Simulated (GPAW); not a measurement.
**FeB2: single point with PBEsol**

The system is FeB2.

```
Fe B
1.0
     6.09000    0.00000    0.00000
    -1.52250    2.63705    0.00000
     0.00000    0.00000    3.03500
Fe B
2 4
Direct
  0.00000 0.00000 0.00000
  0.50000 0.00000 0.00000
  0.33333 0.33333 0.50000
  0.83333 0.33333 0.50000
  0.16667 0.66667 0.50000
  0.66667 0.66667 0.50000
```

| Quantity | Value |
| --- | --- |
| Program | GPAW 26.7.0 |
| Task | single point |
| Functional | PBEsol |
| Potentials or basis | PAW data sets generated in the run's folder for this functional |
| Cutoff | 800 eV |
| Basis | pw |
| k mesh | 7 × 7 × 6 |
| Occupations | fermi-dirac, width 0.05 eV |
| Spin | collinear spin, ferromagnetic start |
| Starting moments | [4.5, 4.5, 0.0, 0.0, 0.0, 0.0] μB |

- Pressure: -18.4 GPa
- Band gap on the k mesh: none (metal or under the smearing width)
- Net moment: 4.24 μB per cell
- Site moments: Fe +1.98; B +0.02 μB

Stress tensor (GPa, compression positive):
```
-18.98   0.13   0.00
  0.13 -19.12   0.00
  0.00   0.00 -17.00
```

Levels at points of the mesh, in eV from the Fermi level:
Spin up:
| k point | band 12 | band 13 | band 14 | band 15 | band 16 | band 17 | band 18 | band 19 | band 20 | band 21 |
| --- | --- | --- | --- | --- | --- | --- | --- | --- | --- | --- |
| (0.00, 0.00, 0.00) | -2.25 | -2.25 | -1.93 | -1.57 | 1.02 | 1.02 | 3.68 | 4.20 | 4.61 | 4.61 |
| (0.00, 0.00, 0.50) | -2.13 | -2.05 | -1.84 | -0.80 | -0.80 | 0.02 | 0.83 | 1.21 | 4.93 | 6.44 |
Spin down:
```tsv
k point	band 9	band 10	band 11	band 12	band 13	band 14	band 15	band 16
(0.00, 0.00, 0.00)	-2.61	-2.29	-0.77	-0.51	-0.51	0.11	0.56	2.20
(0.00, 0.00, 0.50)	-1.86	-1.11	-1.11	-0.57	-0.57	0.15	0.23	0.36
```

It took 3.2 min on 1 thread of Intel(R) Xeon(R) 6975P-C (Granite Rapids), with other jobs on the host, peak memory 0.49 GiB.
